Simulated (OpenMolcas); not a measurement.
**Sm²⁺ among point charges: CASSCF levels and susceptibility**

Aim: the splitting of the states of Sm²⁺ in the field of 6 point charges, its lowest levels with spin-orbit coupling and its magnetic susceptibility.

Program: OpenMolcas 26.06. Level of theory: state-averaged CASSCF, spin-orbit coupling by RASSI with atomic mean-field integrals. These are calculated values, not measurements, unless marked.

## Step 1: The system

| Quantity | Value |
| --- | --- |
| Species | Sm²⁺ (samarium, Z = 62, 60 electrons) |
| Basis | ANO-RCC-VDZP [7s6p4d2f1g], 68 functions |
| Scalar Hamiltonian | DKH2, point nucleus |
| Inactive shells | 1s 2s 2p 3s 3p 3d 4s 4p 4d 5s 5p |
| Active space | 6 electrons in 7 orbitals (4f) |
| Some configurations of this space | 4f6 |
| Orbitals | optimised for the highest spin of each parity, averaged over all roots |

The outer shells:

4f6
```
4f [↑ ][↑ ][↑ ][↑ ][↑ ][↑ ][  ]
```

The ion sits among 6 point charges of -2 e arranged as an octahedron (Oh), 2.75 Å from the ion.

Each step is its own input file, run in one work folder so that later steps find the files of earlier ones. Labels, J, g values, rates, χT and fits are worked out afterwards by a script from the matrices that RASSI stores. The input lists half of the charges; inversion (Group=XYZ) makes the rest.

## Step 2: One- and two-electron integrals

File a.inp:

```
&GATEWAY
Coord
1

Sm 0.0 0.0 0.0
Basis=ANO-RCC-VDZP
Group=XYZ
NoMove
AngMom=0.0 0.0 0.0
AMFI
XField
3 Angstrom 0
2.750000 0.000000 0.000000 -2.000000
0.000000 2.750000 0.000000 -2.000000
0.000000 0.000000 2.750000 -2.000000
&SEWARD
```

Run with:

```console
$ OMP_NUM_THREADS=1 MOLCAS_MEM=2252 MOLCAS_PROJECT=a pymolcas a.inp > a.log
```

Log:

```text
Basis set label: SM.ANO-RCC...7S6P4D2F1G.

      Electronic valence basis set:
      ------------------
      Associated Effective Charge  62.000000 au
      Associated Actual Charge     62.000000 au
      Nuclear Model: Point charge

      Shell  nPrim  nBasis  Cartesian Spherical Contaminant
         s      25       7        X
         p      22       6        X
         d      15       4                 X
         f      11       2                 X
         g       4       1                 X
                  Relativistic Douglas-Kroll-Hess integrals:
                    - DKH order of Hamiltonian: 2
                    - DKH order of Properties : 0
                  Atomic mean-field integrals
```

## Step 3: Reference wave functions, septets of even parity, 7 roots

File a.inp:

```
&RASSCF
FileOrb=start.orb
Symmetry=1
Spin=7
nActEl=6 0 0
Inactive=15 12
Ras2=0 7
CIRoot=7 7 1
SDav=7
CIMx=300
Iter=120 100
PrWF=0.3
OrbListing=Nothing
MaxOrb=0
>>> COPY $Project.JobIph JOB001
```

start.orb holds the contracted functions of the basis, ordered by shell, or the orbitals of the step before.

Log, shortened:

```text
[...]
      Number of active orbitals                  7
[...]
      Spin quantum number                      3.0
[...]
      Active orbitals                            0   7
[...]
      Number of CSFs                             7
      Number of root(s) required                 7
[...]
      Convergence after 10 iterations
[...]
      Natural orbitals and occupation numbers for root  1
      sym 2:   1.000000   1.000000   1.000000   1.000000  -0.000000   1.000000   1.000000
      Natural orbitals and occupation numbers for root  2
      sym 2:   1.000000   1.000000   1.000000  -0.000000   1.000000   1.000000   1.000000
      Natural orbitals and occupation numbers for root  3
      sym 2:   0.000000   1.000000   1.000000   1.000000   1.000000   1.000000   1.000000
::    RASSCF root number  1 Total energy: -10422.49977298
::    RASSCF root number  2 Total energy: -10422.49977298
::    RASSCF root number  3 Total energy: -10422.49977298
::    RASSCF root number  4 Total energy: -10422.49851580
::    RASSCF root number  5 Total energy: -10422.49851580
::    RASSCF root number  6 Total energy: -10422.49851580
::    RASSCF root number  7 Total energy: -10422.49726878
```

## Step 4: CASSCF: quintets of even parity, 140 roots

File a.inp:

```
&RASSCF
FileOrb=start.orb
Symmetry=1
Spin=5
nActEl=6 0 0
Inactive=15 12
Ras2=0 7
CIRoot=140 140 1
SDav=140
CIMx=300
Iter=120 100
PrWF=0.3
OrbListing=Nothing
MaxOrb=0
CIOnly
>>> COPY $Project.JobIph JOB002
```

Log, shortened:

```text
[...]
      Number of active orbitals                  7
[...]
      Spin quantum number                      2.0
[...]
      Active orbitals                            0   7
[...]
      Number of CSFs                           140
      Number of root(s) required               140
[...]
      Natural orbitals and occupation numbers for root  1
      sym 2:   0.919501   0.897652   0.766017   0.908780   0.765752   0.909666   0.832632
      Natural orbitals and occupation numbers for root  2
      sym 2:   0.766049   0.897355   0.908190   0.910317   0.919704   0.765900   0.832484
      Natural orbitals and occupation numbers for root  3
      sym 2:   0.765726   0.897911   0.919321   0.765859   0.909410   0.832802   0.908972
::    RASSCF root number  1 Total energy: -10422.40046109
::    RASSCF root number  2 Total energy: -10422.40046109
::    RASSCF root number  3 Total energy: -10422.40046109
[...]
::    RASSCF root number 27 Total energy: -10422.38077502
::    RASSCF root number 28 Total energy: -10422.38077502
::    RASSCF root number 29 Total energy: -10422.38002120
::    RASSCF root number 30 Total energy: -10422.38002120
```

CIOnly: the orbitals of an earlier block are kept, and only the CI is solved.

## Step 5: Reference wave functions, triplets of even parity, 162 roots

File a.inp:

```
&RASSCF
FileOrb=start.orb
Symmetry=1
Spin=3
nActEl=6 0 0
Inactive=15 12
Ras2=0 7
CIRoot=162 162 1
SDav=588
CIMx=300
Iter=120 100
PrWF=0.3
OrbListing=Nothing
MaxOrb=0
CIOnly
>>> COPY $Project.JobIph JOB003
```

Log, shortened:

```text
[...]
      Number of active orbitals                  7
[...]
      Spin quantum number                      1.0
[...]
      Active orbitals                            0   7
[...]
      Number of CSFs                           588
      Number of root(s) required               162
[...]
      Natural orbitals and occupation numbers for root  1
      sym 2:   0.837412   0.869651   0.866263   0.840456   0.843519   0.875849   0.866850
      Natural orbitals and occupation numbers for root  2
      sym 2:   0.838264   0.865477   0.870345   0.843813   0.839934   0.867490   0.874677
      Natural orbitals and occupation numbers for root  3
      sym 2:   0.840842   0.866460   0.876500   0.843282   0.836891   0.869128   0.866898
::    RASSCF root number  1 Total energy: -10422.31683295
::    RASSCF root number  2 Total energy: -10422.31683295
::    RASSCF root number  3 Total energy: -10422.31683295
[...]
::    RASSCF root number 27 Total energy: -10422.30839462
::    RASSCF root number 28 Total energy: -10422.30831133
::    RASSCF root number 29 Total energy: -10422.30831133
::    RASSCF root number 30 Total energy: -10422.30831133
```

CIOnly: the orbitals of an earlier block are kept, and only the CI is solved.

## Step 6: CASSCF: singlets of even parity, 162 roots

File a.inp:

```
&RASSCF
FileOrb=start.orb
Symmetry=1
Spin=1
nActEl=6 0 0
Inactive=15 12
Ras2=0 7
CIRoot=162 162 1
SDav=490
CIMx=300
Iter=120 100
PrWF=0.3
OrbListing=Nothing
MaxOrb=0
CIOnly
>>> COPY $Project.JobIph JOB004
```

Log, shortened:

```text
[...]
      Number of active orbitals                  7
[...]
      Spin quantum number                      0.0
[...]
      Active orbitals                            0   7
[...]
      Number of CSFs                           490
      Number of root(s) required               162
[...]
      Natural orbitals and occupation numbers for root  1
      sym 2:   0.843792   0.859657   0.869655   0.843792   0.843792   0.869655   0.869655
      Natural orbitals and occupation numbers for root  2
      sym 2:   0.811447   0.993846   1.012466   1.024871   0.324300   1.024791   0.808278
      Natural orbitals and occupation numbers for root  3
      sym 2:   0.484574   0.993846   1.028874   0.487740   0.971782   1.016552   1.016633
::    RASSCF root number  1 Total energy: -10422.27909826
::    RASSCF root number  2 Total energy: -10422.27583616
::    RASSCF root number  3 Total energy: -10422.27583616
[...]
::    RASSCF root number 27 Total energy: -10422.27018955
::    RASSCF root number 28 Total energy: -10422.27018955
::    RASSCF root number 29 Total energy: -10422.27018955
::    RASSCF root number 30 Total energy: -10422.27007741
```

CIOnly: the orbitals of an earlier block are kept, and only the CI is solved.

## Step 7: State interaction with spin-orbit coupling

File a.inp:

```
&RASSI
NrOfJobIphs=3 7 86 75
1 2 3 4 5 6 7
1 2 3 4 5 6 7 8 9 10 11 12 13 14 15 16 17 18 19 20 21 22 23 24 25 26 27
28 29 30 31 32 33 34 35 36 37 38 39 40 41 42 43 44 45 46 47 48 49 50 51
52 53 54 55 56 57 58 59 60 61 62 63 64 65 66 67 68 69 70 71 72 73 74 75
76 77 78 79 80 81 82 83 84 85 86
1 2 3 4 5 6 7 8 9 10 11 12 13 14 15 16 17 18 19 20 21 22 23 24 25 26 27
28 29 30 31 32 33 34 35 36 37 38 39 40 41 42 43 44 45 46 47 48 49 50 51
52 53 54 55 56 57 58 59 60 61 62 63 64 65 66 67 68 69 70 71 72 73 74 75
IphNames
JOB001
JOB002
JOB003
EJob
SpinOrbit
DIPRint=1.0
SOCoupling=1000.0
Subsets=2
Property=9
'ANGMOM' 1 'ANGMOM' 2 'ANGMOM' 3 'MLTPL  1' 1 'MLTPL  1' 2 'MLTPL  1' 3
'AMFI' 1 'AMFI' 2 'AMFI' 3
SOProperty=3
'ANGMOM' 1 'ANGMOM' 2 'ANGMOM' 3
```

Log, shortened:

```text
SPIN-FREE ENERGIES:
  (Shifted by EMIN (a.u.) =     -10422.4997729761)
 SF State       Relative EMIN(au)   Rel lowest level(eV)    D:o, cm**(-1)      L_eff
     1             0.0000000000        0.0000000000              0.0000         3.0
     2             0.0000000000        0.0000000000              0.0000         3.0
     3             0.0000000000        0.0000000000              0.0000         3.0
     4             0.0012571741        0.0342094506            275.9178         3.0
     5             0.0012571741        0.0342094506            275.9178         3.0
     6             0.0012571741        0.0342094506            275.9178         3.0
     7             0.0025041921        0.0681425393            549.6066         3.0
     8             0.0993118864        2.7024141003          21796.4397         2.0
     9             0.0993118864        2.7024141003          21796.4397         2.0
    10             0.0993118864        2.7024141003          21796.4397         2.0
[...]
Eigenvalues of complex Hamiltonian:
   -----------------------------------
  (Shifted by EMIN (a.u.) =     -10422.4997729761)
 SO State       Relative EMIN(au)   Rel lowest level(eV)    D:o, cm**(-1)     J-value
     1            -0.0130217105        0.0000000000              0.0000         0.1
     2            -0.0117697121        0.0340686114            274.7819         0.7
     3            -0.0117697121        0.0340686106            274.7819         1.0
     4            -0.0117697121        0.0340686102            274.7819         0.7
     5            -0.0098389165        0.0866082349            698.5425         1.7
     6            -0.0098389165        0.0866082357            698.5425         1.5
     7            -0.0092200165        0.1034493621            834.3754         1.8
     8            -0.0092200165        0.1034493620            834.3754         1.1
     9            -0.0092200166        0.1034493614            834.3754         1.8
    10            -0.0065544535        0.1759830266           1419.3988         2.4
    11            -0.0062573696        0.1840670927           1484.6012         2.4
[...]
```

These steps: 2 min of run time, 1 thread of Intel Xeon Platinum 8375C at 2.90GHz (Ice Lake), shared host.

Spin-free states, with their symmetry labels:

```csv
state,degeneracy,E (cm-1),free-ion L (%)
7T1,3,0,F (100)
7T2,3,276,F (100)
7A2,1,550,F (100)
5T2,3,21796,D (100)
5E,2,21904,D (100)
5T2,3,24769,L (100)
5E,2,24798,L (100)
5T1,3,24886,L (100)
5T2,3,25006,L (99)
5E,2,25273,L (99)
5T1,3,25286,L (99)
5A1,1,25306,L (99)
5A1,1,26017,G (99)
5T1,3,26073,G (99)
5E,2,26117,G (99)
5T2,3,26282,G (99)
5T1,3,30019,H (100)
5T2,3,30135,H (100)
5E,2,30390,H (100)
5T1,3,30443,H (100)
5A2,1,34466,I (95)
5T2,3,34482,I (98)
5E,2,34492,I (100)
5T2,3,34569,I (92)
```

With spin-orbit coupling:

| E (cm-1) | Degeneracy | Label | 2S+1 | J | abs mJ (%) |
| --- | --- | --- | --- | --- | --- |
| 0.0 | 1 | A1 | 7 | 0.12 | 0 (100) |
| 274.8 | 3 | T1 | 7 | 1.05 | 1 (66) |
| 698.5 | 2 | E | 7 | 2.01 | 2 (50) |
| 834.4 | 3 | T2 | 7 | 2.07 | 1 (65) |
| 1419 | 1 | A2 | 7 | 3.01 | 2 (100) |
| 1485 | 3 | T2 | 7 | 2.99 | 1 (42) |
| 1512 | 3 | T1 | 7 | 3.02 | 3 (41) |
| 2172 | 3 | T2 | 7 | 3.99 | 3 (58) |
| 2313 | 2 | E | 7 | 4.01 | 2 (50) |
| 2357 | 3 | T1 | 7 | 4.00 | 1 (58) |
| 2404 | 1 | A1 | 7 | 4.01 | 0 (58) |
| 3113 | 3 | T1 | 7 | 4.99 | 3 (58) |
| 3131 | 2 | E | 7 | 5.00 | 2 (50) |
| 3191 | 3 | T2 | 7 | 5.03 | 2 (33) |
| 3268 | 3 | T1 | 7 | 5.01 | 5 (35) |
| 4074 | 2 | E | 7 | 5.99 | 0 (43) |
| 4087 | 3 | T2 | 7 | 5.99 | 1 (53) |
| 4119 | 1 | A2 | 7 | 5.99 | 2 (69) |
| 4259 | 3 | T2 | 7 | 5.97 | 5 (41) |
| 4283 | 3 | T1 | 7 | 5.98 | 4 (33) |
| 4303 | 1 | A1 | 7 | 5.98 | 4 (87) |
| 18815 | 1 | A1 | 5 | 0.01 | 0 (100) |
| 20009 | 3 | T1 | 5 | 1.00 | 1 (67) |
| 22050 | 3 | T2 | 5 | 2.00 | 1 (67) |

The table of states holds 24 of 69 computed; the rest, higher up, is left out.

Powder χT (cm³ K/mol): 0.02 at 2 K, 0.04 at 5 K, 0.08 at 10 K, 0.15 at 20 K, 0.38 at 50 K, 0.75 at 100 K, 1.04 at 150 K, 1.25 at 200 K, 1.40 at 250 K, 1.54 at 300 K.

Orbitals of the lowest block (energies include the constant potential of the surroundings):

```csv
shell,space,energy (hartree),mean occupation,⟨r²⟩ (bohr²)
1s,inactive,-1725.7300,2.000,0.000671
2s,inactive,-284.8354,2.000,0.0110
2p,inactive,-254.1785,6.000,0.00886
3s,inactive,-62.7483,2.000,0.0737
3p,inactive,-52.9004,6.000,0.0737
3d,inactive,-39.3224,10.000,0.0625
4s,inactive,-11.7798,2.000,0.379
4p,inactive,-8.4357,6.000,0.427
4d,inactive,-3.5772,10.000,0.526
4f,RAS2,,6.000,1.11
5s,inactive,-0.1185,2.000,2.34
5p,inactive,0.7738,6.000,3.17
```

## Step 8: What came out

```
                                            quantity                            value
                                              method                           CASSCF
                              spin-free ground state  7T1, 3-fold in its orbital part
first state of the same spin within the active space                  7T2 at 276 cm⁻¹
                                        lowest level                        1-fold A1
                                          next level                       274.8 cm⁻¹
                                         χT at 300 K                   1.54 cm³ K/mol
                           effective moment at 300 K                          3.51 μB
```

The spin-free ground state (7T1) comes to 100 % from free-ion F terms and keeps the highest spin of the shell. The quintets, triplets, singlets rest on orbitals optimised for another spin in at least one step, which raises them against the optimised states. Not all states of the active space went into the spin-orbit step. High states of lower spin are left out of the spin-orbit mixing, and CASSCF puts spin-flip levels too high. This is an electrostatic model: the charges have no orbitals.
